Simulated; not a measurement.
# I: structure types compared, part 2 of 3

2 trial structures of I are relaxed, then compared.

DFT PBE, scalar-relativistic, plane waves, PAW.

## Step 7: The relaxation (candidate B)

File input.yaml:

```yaml
crystal:
  lattice:
    - [-1.617456, 1.617456, 4.264808]
    - [1.617456, -1.617456, 4.264808]
    - [1.617456, 1.617456, -4.264808]
  atoms:
    - { symbol: I, position: [0.0, 0.0, 0.0] }
basis:
  ecutwfc: 420
kpoints:
  mp_grid: { grid: [24, 24, 24] }
hamiltonian:
  xc: pbe
scf:
  occupations: { method: gaussian, width: 0.1 }
output:
  forces: true
  stress: true
  eigenvalues: true
relax:
  adjacent_minimum: "off"
  f_tol: 0.01
  max_steps: 80
  cell: { stress_tol: 0.05 }
```

Log:

```text
Warning: RAYON_NUM_THREADS=1 ignored (pool sized by the plan → 1); use --threads N
basis.fft_grid_basis auto: the FFT boxes are laid along the combinations [[1, 0, 1], [0, 1, 1], [0, 0, 1]] of the cell's own vectors, 3.235, 3.235 and 4.840 Å long. The dense box has 24×24×36 points. Along the cell's own vectors, as sized, it would have 36×36×36, 2.25 times as many. Of the 16 symmetry operations that the crystal satisfies within crystal.symmetry.tolerance (time reversal apart; of a slab, those that keep its plane) the dense box along the cell's own vectors carries 16, and the one as laid loses 12 of those. basis.fft_grid_basis: typed keeps the cell's own vectors: state it where this run's energies or levels are differenced outside the engine with another run's, or held beside a run that keeps those vectors.
Engine: dft, x86_64-unknown-linux-gnu
Pseudopotentials: kind: paw
Pseudopotential: I, paw, valence charge 17, recommended cutoff 420 eV (normal), I.paw
Functional definition: PBE
  parameter kappa = 0.804
  parameter beta = 0.06672455060314922
  exchange = pbe_x(kappa = kappa, mu = beta*pi^2/3)
  correlation = pbe_c(beta = beta)
Crystal: 1 atoms, lattice volume = 44.630 Å³
Basis set: ecut = 420 eV, 891 PW (Γ), FFT grids on a1+a3, a2+a3, a3, exchange–correlation on 48×48×72 points (8 copies of the dense FFT grid, shifted against one another)
Bands: 13, of which v1, the nominal top of the filled ones, is band 9 counted from 1 (8 counted from 0)
Symmetry: 16 space group operations
Space group: I4/mmm (ITA 139), of the structure as read, at distance tolerance 3.5e-5 Å
k-points: 1063 of 13824
Non-local potential: I, projectors of the file, l = 0: 2, l = 1: 2, l = 2: 2, l = 3: 2
PAW form: soft (Blöchl's): semilocal exchange-correlation on the pseudo side does not see the compensation charge
PAW one-centre angular grid: I, 590 points (default); XC on 64 Gauss nodes
Initial density: superposition of atomic densities (neutral atoms: chi_scale 0, normalization atom), corrected by the library's trained network
Initial wavefunctions: pseudopotential atomic-orbital guess
Functional: x = pbe(κ = 0.804, μ = 0.2195149727645171), c = pbe(β = 0.06672455060314922)
SCF iter   1: F=—  HF=-7512.807913 eV  |F-HF|=—  |Δ(HF+E_count)|=         —  Δρ=5.85e-4  dr2=1.64e-4  ethr=1.77e-3  ⟨swp⟩=6.1  Hψ=91894  notcnv=0
preconditioner: auto → none  [metal: Δε(μ)=0.011 eV  Ē_g=12.990 eV  σ=0.100 eV  W_gap=0.06  n_scr=10 (ndim 8)  ℏωp=14.7 eV  f_vac=0.192  D(μ)=0.31/eV (n_scr^D=0)  sad-step TF]
SCF iter   2: F=—  HF=-7512.807934 eV  |F-HF|=—  |Δ(HF+E_count)|=   2.14e-5  Δρ=4.49e-4  dr2=8.83e-5  ethr=9.66e-7  ⟨swp⟩=2.3  Hψ=31827  notcnv=0
SCF iter   3: F=—  HF=-7512.807989 eV  |F-HF|=—  |Δ(HF+E_count)|=   5.54e-5  Δρ=2.58e-4  dr2=2.48e-5  ethr=5.19e-7  ⟨swp⟩=2.8  Hψ=20964  notcnv=0
SCF iter   4: F=—  HF=-7512.808031 eV  |F-HF|=—  |Δ(HF+E_count)|=   4.14e-5  Δρ=4.87e-5  dr2=1.01e-6  ethr=1.46e-7  ⟨swp⟩=2.2  Hψ=18020  notcnv=0
SCF iter   5: F=—  HF=-7512.808035 eV  |F-HF|=—  |Δ(HF+E_count)|=   3.77e-6  Δρ=2.85e-5  dr2=4.89e-7  ethr=5.94e-9  ⟨swp⟩=2.1  Hψ=20707  notcnv=0
SCF iter   6: F=—  HF=-7512.808034 eV  |F-HF|=—  |Δ(HF+E_count)|=   2.06e-7  Δρ=1.38e-5  dr2=1.17e-7  ethr=2.88e-9  ⟨swp⟩=2.1  Hψ=20257  notcnv=0
SCF iter   7: F=-7512.808034 eV  HF=-7512.808034 eV  |F-HF|=3.09e-8  |Δ(HF+E_count)|=   4.76e-8  Δρ=7.39e-6  dr2=3.45e-8  ethr=5.88e-10  ⟨swp⟩=6.1  Hψ=59701  notcnv=0
SCF 1 converged in 7 iterations: F = -7512.808034 eV  dr2 = 3.45e-8
relax step   1: F+E_penalty+E_count = -7512.80803442 eV  Δ(F+E_penalty+E_count) = +0.000e0 eV  max|allowed force component| = 0.000e0 eV/Å  Δτ_max = 0.0000 Å  P = +0.088 GPa  Ω = 44.630 Å³  (7 SCF iters, dr2 threshold 1.00e-7 eV, accepted)
Crystal: 1 atoms, lattice volume = 44.846 Å³
Basis set: ecut = 420 eV, 907 PW (Γ), FFT grids on a1+a3, a2+a3, a3, exchange–correlation on 48×48×72 points (8 copies of the dense FFT grid, shifted against one another)
Initial density: handed on by an earlier stage of this run
Initial wavefunctions: those handed on with the density
iter 1 solved again at ethr=5.17e-8 eV; its pass at ethr=3.10e-3 eV (dr2=8.78e-6 eV) is discarded
SCF iter   1: F=—  HF=-7512.808232 eV  |F-HF|=—  |Δ(HF+E_count)|=         —  Δρ=8.12e-5  dr2=4.53e-6  ethr=5.17e-8  ⟨swp⟩=3.0  Hψ=110602  notcnv=0
preconditioner: auto → none  [metal: Δε(μ)=0.011 eV  Ē_g=12.978 eV  σ=0.100 eV  W_gap=0.06  n_scr=10 (ndim 8)  ℏωp=14.7 eV  f_vac=0.194  D(μ)=0.31/eV (n_scr^D=0)]
SCF iter   2: F=—  HF=-7512.808230 eV  |F-HF|=—  |Δ(HF+E_count)|=   1.90e-6  Δρ=3.13e-5  dr2=4.14e-7  ethr=2.67e-8  ⟨swp⟩=2.2  Hψ=17970  notcnv=0
SCF iter   3: F=-7512.808230 eV  HF=-7512.808230 eV  |F-HF|=1.41e-8  |Δ(HF+E_count)|=   3.12e-8  Δρ=9.24e-6  dr2=2.38e-8  ethr=5.25e-10  ⟨swp⟩=6.9  Hψ=69450  notcnv=0
SCF 2 converged in 3 iterations: F = -7512.808230 eV  dr2 = 2.38e-8
relax step   2: F+E_penalty+E_count = -7512.80823004 eV  Δ(F+E_penalty+E_count) = -1.956e-4 eV  max|allowed force component| = 0.000e0 eV/Å  Δτ_max = 0.0000 Å  P = +0.061 GPa  Ω = 44.846 Å³  energy of the carried Pulay correction = -1.886e-5 eV  (3 SCF iters, dr2 threshold 8.92e-8 eV, accepted)
Crystal: 1 atoms, lattice volume = 46.788 Å³
Basis set: ecut = 420 eV, 955 PW (Γ), FFT grids on a1+a3, a2+a3, a3, exchange–correlation on 48×48×72 points (8 copies of the dense FFT grid, shifted against one another)
iter 1 solved again at ethr=2.46e-6 eV; its pass at ethr=3.10e-3 eV (dr2=4.17e-4 eV) is discarded
SCF iter   1: F=—  HF=-7512.809464 eV  |F-HF|=—  |Δ(HF+E_count)|=         —  Δρ=8.11e-4  dr2=5.09e-4  ethr=2.46e-6  ⟨swp⟩=2.5  Hψ=121095  notcnv=0
preconditioner: auto → none  [metal: Δε(μ)=0.007 eV  Ē_g=12.897 eV  σ=0.100 eV  W_gap=0.04  n_scr=10 (ndim 8)  ℏωp=14.4 eV  f_vac=0.223  D(μ)=0.30/eV (n_scr^D=0)]
SCF iter   2: F=—  HF=-7512.809316 eV  |F-HF|=—  |Δ(HF+E_count)|=   1.47e-4  Δρ=3.11e-4  dr2=4.63e-5  ethr=2.46e-6  ⟨swp⟩=2.0  Hψ=17682  notcnv=0
SCF iter   3: F=—  HF=-7512.809318 eV  |F-HF|=—  |Δ(HF+E_count)|=   1.59e-6  Δρ=8.72e-5  dr2=2.23e-6  ethr=2.73e-7  ⟨swp⟩=2.1  Hψ=17181  notcnv=0
SCF iter   4: F=—  HF=-7512.809320 eV  |F-HF|=—  |Δ(HF+E_count)|=   1.69e-6  Δρ=1.51e-5  dr2=7.49e-8  ethr=1.31e-8  ⟨swp⟩=2.3  Hψ=18273  notcnv=0
SCF iter   5: F=-7512.809320 eV  HF=-7512.809320 eV  |F-HF|=2.23e-10  |Δ(HF+E_count)|=   6.90e-8  Δρ=9.63e-7  dr2=2.03e-10  ethr=4.39e-10  ⟨swp⟩=6.5  Hψ=68222  notcnv=0
SCF 3 converged in 5 iterations: F = -7512.809320 eV  dr2 = 2.03e-10
relax step   3: F+E_penalty+E_count = -7512.80931981 eV  Δ(F+E_penalty+E_count) = -1.090e-3 eV  max|allowed force component| = 0.000e0 eV/Å  Δτ_max = 0.0000 Å  P = -0.027 GPa  Ω = 46.788 Å³  energy of the carried Pulay correction = -1.804e-4 eV  (5 SCF iters, dr2 threshold 7.45e-8 eV, accepted)
Crystal: 1 atoms, lattice volume = 47.632 Å³
Basis set: ecut = 420 eV, 963 PW (Γ), FFT grids on a1+a3, a2+a3, a3, exchange–correlation on 48×48×72 points (8 copies of the dense FFT grid, shifted against one another)
iter 1 solved again at ethr=5.10e-7 eV; its pass at ethr=3.10e-3 eV (dr2=8.66e-5 eV) is discarded
SCF iter   1: F=—  HF=-7512.809495 eV  |F-HF|=—  |Δ(HF+E_count)|=         —  Δρ=3.77e-4  dr2=1.13e-4  ethr=5.10e-7  ⟨swp⟩=3.0  Hψ=117348  notcnv=0
preconditioner: auto → none  [metal: Δε(μ)=0.006 eV  Ē_g=12.857 eV  σ=0.100 eV  W_gap=0.03  n_scr=10 (ndim 8)  ℏωp=14.2 eV  f_vac=0.238  D(μ)=0.30/eV (n_scr^D=0)]
SCF iter   2: F=—  HF=-7512.809461 eV  |F-HF|=—  |Δ(HF+E_count)|=   3.44e-5  Δρ=1.42e-4  dr2=9.46e-6  ethr=5.10e-7  ⟨swp⟩=2.0  Hψ=17626  notcnv=0
SCF iter   3: F=—  HF=-7512.809460 eV  |F-HF|=—  |Δ(HF+E_count)|=   5.10e-7  Δρ=4.02e-5  dr2=4.67e-7  ethr=5.57e-8  ⟨swp⟩=2.2  Hψ=17468  notcnv=0
SCF iter   4: F=—  HF=-7512.809461 eV  |F-HF|=—  |Δ(HF+E_count)|=   3.49e-7  Δρ=7.18e-6  dr2=1.63e-8  ethr=2.75e-9  ⟨swp⟩=2.3  Hψ=17829  notcnv=0
SCF iter   5: F=-7512.809461 eV  HF=-7512.809461 eV  |F-HF|=4.64e-11  |Δ(HF+E_count)|=   1.59e-8  Δρ=3.90e-7  dr2=3.46e-11  ethr=6.88e-11  ⟨swp⟩=5.8  Hψ=62398  notcnv=0
SCF 4 converged in 5 iterations: F = -7512.809461 eV  dr2 = 3.46e-11
relax step   4: F+E_penalty+E_count = -7512.80946079 eV  Δ(F+E_penalty+E_count) = -1.410e-4 eV  max|allowed force component| = 0.000e0 eV/Å  Δτ_max = 0.0000 Å  P = -0.012 GPa  Ω = 47.632 Å³  energy of the carried Pulay correction = -2.468e-4 eV  (5 SCF iters, dr2 threshold 1.17e-8 eV, accepted)
Crystal: 1 atoms, lattice volume = 47.936 Å³
Basis set: ecut = 420 eV, 971 PW (Γ), FFT grids on a1+a3, a2+a3, a3, exchange–correlation on 48×48×72 points (8 copies of the dense FFT grid, shifted against one another)
iter 1 solved again at ethr=2.48e-7 eV; its pass at ethr=3.10e-3 eV (dr2=4.21e-5 eV) is discarded
SCF iter   1: F=—  HF=-7512.809459 eV  |F-HF|=—  |Δ(HF+E_count)|=         —  Δρ=1.39e-4  dr2=1.54e-5  ethr=2.48e-7  ⟨swp⟩=3.0  Hψ=110568  notcnv=0
preconditioner: auto → none  [metal: Δε(μ)=0.005 eV  Ē_g=12.843 eV  σ=0.100 eV  W_gap=0.03  n_scr=10 (ndim 8)  ℏωp=14.2 eV  f_vac=0.243  D(μ)=0.30/eV (n_scr^D=0)]
SCF iter   2: F=—  HF=-7512.809455 eV  |F-HF|=—  |Δ(HF+E_count)|=   4.59e-6  Δρ=5.22e-5  dr2=1.22e-6  ethr=9.03e-8  ⟨swp⟩=2.3  Hψ=18305  notcnv=0
SCF iter   3: F=—  HF=-7512.809455 eV  |F-HF|=—  |Δ(HF+E_count)|=   2.17e-7  Δρ=1.54e-5  dr2=7.00e-8  ethr=7.19e-9  ⟨swp⟩=2.1  Hψ=18555  notcnv=0
SCF iter   4: F=—  HF=-7512.809455 eV  |F-HF|=—  |Δ(HF+E_count)|=   4.48e-8  Δρ=3.30e-6  dr2=3.34e-9  ethr=4.12e-10  ⟨swp⟩=2.0  Hψ=18110  notcnv=0
SCF iter   5: F=-7512.809455 eV  HF=-7512.809455 eV  |F-HF|=9.09e-13  |Δ(HF+E_count)|=   3.03e-9  Δρ=1.71e-7  dr2=6.24e-12  ethr=1.00e-12  ⟨swp⟩=6.3  Hψ=86376  notcnv=0
SCF 5 converged in 5 iterations: F = -7512.809455 eV  dr2 = 6.24e-12
relax step   5: F+E_penalty+E_count = -7512.80945465 eV  Δ(F+E_penalty+E_count) = +6.136e-6 eV  max|allowed force component| = 0.000e0 eV/Å  Δτ_max = 0.0000 Å  P = -0.002 GPa  Ω = 47.936 Å³  energy of the carried Pulay correction = -2.702e-4 eV  (5 SCF iters, accepted)
Initial wavefunctions: pseudopotential atomic-orbital guess (no wavefunctions were taken with the density)
iter 1 solved again at ethr=6.66e-7 eV; its pass at ethr=3.10e-3 eV (dr2=1.13e-4 eV) is discarded
SCF iter   1: F=—  HF=-7512.794391 eV  |F-HF|=—  |Δ(HF+E_count)|=         —  Δρ=1.06e-3  dr2=2.07e-5  ethr=6.66e-7  ⟨swp⟩=2.5  Hψ=126337  notcnv=0
preconditioner: auto → none  [metal: Δε(μ)=0.005 eV  Ē_g=12.822 eV  σ=0.100 eV  W_gap=0.03  n_scr=10 (ndim 8)  ℏωp=14.2 eV  f_vac=0.244  D(μ)=0.30/eV (n_scr^D=0)]
SCF iter   2: F=—  HF=-7512.803699 eV  |F-HF|=—  |Δ(HF+E_count)|=   9.31e-3  Δρ=5.31e-4  dr2=5.54e-6  ethr=1.22e-7  ⟨swp⟩=2.4  Hψ=21475  notcnv=0
SCF iter   3: F=—  HF=-7512.807943 eV  |F-HF|=—  |Δ(HF+E_count)|=   4.24e-3  Δρ=2.65e-4  dr2=1.33e-6  ethr=3.26e-8  ⟨swp⟩=2.0  Hψ=17537  notcnv=0
SCF iter   4: F=—  HF=-7512.809711 eV  |F-HF|=—  |Δ(HF+E_count)|=   1.77e-3  Δρ=2.59e-5  dr2=3.40e-8  ethr=7.81e-9  ⟨swp⟩=2.0  Hψ=17569  notcnv=0
SCF iter   5: F=—  HF=-7512.809727 eV  |F-HF|=—  |Δ(HF+E_count)|=   1.56e-5  Δρ=2.58e-6  dr2=1.64e-9  ethr=2.00e-10  ⟨swp⟩=2.3  Hψ=23250  notcnv=0
SCF iter   6: F=—  HF=-7512.809727 eV  |F-HF|=—  |Δ(HF+E_count)|=   8.62e-8  Δρ=5.63e-7  dr2=1.80e-10  ethr=9.67e-12  ⟨swp⟩=2.0  Hψ=17538  notcnv=0
SCF iter   7: F=—  HF=-7512.809727 eV  |F-HF|=—  |Δ(HF+E_count)|=   1.41e-9  Δρ=9.22e-8  dr2=1.26e-11  ethr=1.06e-12  ⟨swp⟩=2.0  Hψ=17523  notcnv=0
SCF iter   8: F=-7512.809727 eV  HF=-7512.809727 eV  |F-HF|=6.37e-12  |Δ(HF+E_count)|=  7.28e-12  Δρ=4.19e-8  dr2=2.36e-12  ethr=1.00e-12  ⟨swp⟩=6.4  Hψ=62549  notcnv=0
SCF 6 converged in 8 iterations: F = -7512.809727 eV  dr2 = 2.36e-12
relax step   6: F+E_penalty+E_count = -7512.80972666 eV  Δ(F+E_penalty+E_count) = -2.720e-4 eV  max|allowed force component| = 0.000e0 eV/Å  Δτ_max = 0.0000 Å  P = +0.000 GPa  Ω = 47.936 Å³  stress off target by 9.42e-3 GPa  SCF on the basis re-selected at this cell (its energy is not comparable with the rows above)  (8 SCF iters)
basis re-selected at this cell: Δ(F+E_penalty+E_count) = -2.720e-4 eV, ΔP = +0.002 GPa vs the last step (what re-selecting the basis moved, of the pressure what is left beyond the Pulay correction that the steps carried, after the strain that the cell walked since its last selection, with what the two solves' SCF thresholds leave and, on support functions, any second-order correction that the steps lacked; it is no measure of the basis error at this ecutwfc). This SCF's stress stands 9.42e-3 GPa from its target on what of the cell is left free (relax.cell.stress_tol is 5.00e-2 GPa) and its largest allowed force component is 0.00e0 eV/Å (relax.f_tol is 1.00e-2 eV/Å): within both
SCF converged after 8 iterations
Free energy (F): -7512.809727 eV
Harris-Foulkes:  -7512.809727 eV  (|F-HF|=6.37e-12)
Internal energy: -7512.808234 eV  (E = F + TS)
E sigma→0 (E₀):  -7512.808980 eV
Entropy (-TS):   -0.001493 eV (-1.493 meV/atom)
Fermi energy:    4.131352 eV
--- Per-component energies (eV) ---
  E_band       = -417.793247
  E_kinetic    = 188.054133
  E_local      = -2247.983561  (includes V_loc(G=0)·N_el)
  E_nonlocal   = -92.366181
  E_hartree    = 1137.647706
  E_xc         = -127.672835
  E_vxc        = -127.967652  (∫ρ·V_xc dr)
  E_paw        = -4814.107733  (= ΣΔE_a)
  E_vpaw       = -412.825325  (= ΣTr[D̂ρ^β])
  E_aug_tail   = -0.000007  (compensation charges beyond the density's cutoff)
  E_ewald      = -1556.379755
  E_smearing   = -0.001493  (= −TS)
  E_closure    = -0.000000  (closes the sum)
  Σ components = -7512.809727   (vs F -7512.809727, Δ=0.00e0)
--- Forces (eV/Å), atoms counted from 1 ---
  atom   1  I     -0.00000000     0.00000000     0.00000000
  max |Σ_I F_I| component: 1.97e-31 eV/Å
--- Stress (GPa, compression-positive) ---
       -0.004400      -0.000000       0.000000
       -0.000000      -0.004400       0.000000
       -0.000000      -0.000000       0.009425
  P = ⅓ Tr σ = 0.0002 GPa (0.002 kbar)
--- Band table (eV; the first three rows and the last of 1063) ---
  k-point 0: bands = ["-41.1390", "-41.1189", "-40.9133", "-40.9133", "-40.8536", "-9.5393", "1.6332", "4.9640", "4.9640", "8.2128", "11.5452", "12.0915", "16.6551"]
  k-point 1: bands = ["-41.1384", "-41.1191", "-40.9134", "-40.9134", "-40.8533", "-9.5054", "1.6638", "4.7981", "4.7993", "8.2750", "11.7927", "12.3207", "15.8301"]
  k-point 2: bands = ["-41.1365", "-41.1196", "-40.9137", "-40.9137", "-40.8526", "-9.4046", "1.7545", "4.3651", "4.3706", "8.4463", "12.4698", "12.9477", "14.9044"]
  k-point 1062: bands = ["-41.1390", "-41.1188", "-40.9133", "-40.9133", "-40.8535", "-9.4746", "0.6858", "4.9083", "4.9083", "11.3574", "11.7374", "12.4701", "15.0966"]
--- Relaxed structure (5 steps of the walk, 5 accepted, 1 SCFs on fresh bases) ---
  F+E_penalty+E_count = -7512.80972666 eV   max|allowed force component| = 0.000e0 eV/Å   (the final SCF, on the basis selected at the relaxed cell)
  cell:  # Å, volume = 47.9357 Å³
    - [-1.6184037136447, 1.6184037136447, 4.575357825764087]
    - [1.6184037136447, -1.6184037136447, 4.575357825764087]
    - [1.6184037136447, 1.6184037136447, -4.575357825764087]
  atoms:
    - { symbol: I, position: [0.0, 0.0, 0.0] }
```

Wall time 1.9 min (1 thread of an x86-64 CPU, shared host); peak memory 0.95 GiB.

The steps of the relaxation:

```
step  E - E(step 1) (eV/cell)  largest force component (eV/Å)  pressure (GPa)  volume (Å³)
   1                   0.0000                          0.0000            0.09        44.63
   2                  -0.0002                          0.0000            0.06        44.85
   3                  -0.0013                          0.0000           -0.03        46.79
   4                  -0.0014                          0.0000           -0.01        47.63
   5                  -0.0014                          0.0000            0.00        47.94
   6                  -0.0017                          0.0000            0.00        47.94
```

Step 1 is the start. Step 6 repeats the geometry before it on a plane-wave basis chosen anew for that cell, so its energy need not be comparable with the rows above.

Lengths and angles in the start's conventional setting:

|  | before | after | change |
| --- | --- | --- | --- |
| a (Å) | 3.235 | 3.237 | +0.1 % |
| b (Å) | 3.235 | 3.237 | +0.1 % |
| c (Å) | 8.530 | 9.151 | +7.3 % |
| volume (Å³/atom) | 44.63 | 47.94 | +7.4 % |
| shortest distance (Å) | 3.235 | 3.237 | +0.1 % |
| space group (0.01 Å) | I4/mmm | I4/mmm | same |

The run keeps the 16 symmetry operations of the start, so it could not have lowered the symmetry.

(Part 2 of 3 ends here.)
